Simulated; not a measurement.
# CoSn2: further runs on the relaxed cell, part 4 of 4

Aim: for CoSn2, relax it again with other functionals.

DFT PBE, scalar-relativistic, plane waves, PAW. Steps at another level of theory say so in their titles or inputs.

## 5. Changing settings: xc_grid 3, dr2_threshold 1.0e-08

File input.yaml:

```yaml
crystal:
  lattice:
    - [-3.1512833414, 3.1512833414, 2.7039312499]
    - [3.1512833414, -3.1512833414, 2.7039312499]
    - [3.1512833414, 3.1512833414, -2.7039312499]
  atoms:
    - { symbol: Co, position: [0.25, 0.25, 0.0] }
    - { symbol: Co, position: [0.75, 0.75, 0.0] }
    - { symbol: Sn, position: [0.665772632, 0.165772632, 0.831545264] }
    - { symbol: Sn, position: [0.165772632, 0.334227368, 0.5] }
    - { symbol: Sn, position: [0.334227368, 0.834227368, 0.168454736] }
    - { symbol: Sn, position: [0.834227368, 0.665772632, 0.5] }
basis:
  ecutwfc: 420
  xc_grid: 3
kpoints:
  mp_grid: { grid: [8, 8, 8] }
hamiltonian:
  xc: pbe
  dispersion: d3bj
scf:
  occupations: { method: gaussian, width: 0.1 }
  convergence: { dr2_threshold: 1.0e-08 }
output:
  forces: true
  eigenvalues: true
  stress: true
```

The run is started by

```sh
$ dft run input.yaml --threads 1 --pin off --max-ram 2560MiB --backend cpu --events-out ev --progress --plain --runs-dir out
```

Log (excerpt; [...] marks lines left out):

```text
Warning: output.stress: scf.convergence.dr2_threshold = 1e-8 eV is looser than the 6e-10 eV advised for a printed stress (1e-10 eV for each atom of the cell: 6). What an SCF threshold leaves in a stress goes as its square root, and in the free energy as the threshold itself, and one [...]
Warning: RAYON_NUM_THREADS=1 ignored (pool sized by the plan → 1); use --threads N
[...]
Pseudopotentials: kind: paw
Pseudopotential: Co, paw, valence charge 17, recommended cutoff 420 eV (normal), Co.paw
Pseudopotential: Sn, paw, valence charge 14, recommended cutoff 420 eV (normal), Sn.paw
[...]
Fermi energy:    15.403998 eV
[...]
--- Forces (eV/Å), atoms counted from 1 ---
  atom   1  Co     0.00000000     0.00000000     0.00000000
  atom   2  Co    -0.00000000     0.00000000     0.00000000
  atom   3  Sn    -0.00049583    -0.00049583     0.00000000
  atom   4  Sn     0.00049583    -0.00049583     0.00000000
  atom   5  Sn     0.00049583     0.00049583     0.00000000
  atom   6  Sn    -0.00049583     0.00049583     0.00000000
[...]
--- Stress (GPa, compression-positive) ---
       -0.002162       0.000000      -0.000000
        0.000000      -0.002162      -0.000000
        0.000000       0.000000       0.005093
  P = ⅓ Tr σ = 0.0003 GPa (0.003 kbar)
--- Band table (eV; the first three rows and the last of 59) ---
[...]
```

Run time: 11 s. Hardware: 1 thread of Intel Xeon 6975P-C (Granite Rapids), shared host; peak memory 0.6 GiB.

| run | ending | energy change | pressure (GPa) | gap (eV) | force (eV/Å) | cycles | time |
| --- | --- | --- | --- | --- | --- | --- | --- |
| step 4 | converged | 0 | 0.0 | 0.00 | 0.00 | - | 62 s |
| variant | converged | 0.0 meV/atom | 0.0 | 0.00 | 0.00 | 9 | 11 s |

Changing the numerical grids and convergence setting hardly moves the energy: 0.0 meV/atom.

## 6. Relaxed cells side by side

Lengths are those of the vectors of the cell that was run.

| functional | a (Å) | b (Å) | c (Å) | volume (Å³/atom) | against the listed cell | gap on the mesh (eV) |
| --- | --- | --- | --- | --- | --- | --- |
| PBE | 5.279 | 5.279 | 5.279 | 18.60 | +1.0 % | 0.00 |
| PBEsol | 5.196 | 5.196 | 5.196 | 17.74 | -3.7 % | 0.00 |
| PBE+D3(BJ) | 5.213 | 5.213 | 5.213 | 17.90 | -2.8 % | 0.00 |

## 7. Summary of results

This closing draws on all 4 parts.

| quantity | value |
| --- | --- |
| step 3, run with ecutrho_ratio 9 (against step 2) | 0.0 meV/atom |
| step 5, run with xc_grid 3, dr2_threshold 1.0e-08 (against step 4) | 0.0 meV/atom |

In words: The volumes rise in the order PBEsol, PBE+D3(BJ), PBE, over 4.9 %. PBE comes nearest to the reported cell (+1.0 %). Spin polarisation is off in the runs that give these values; a magnetic solution could lie lower.
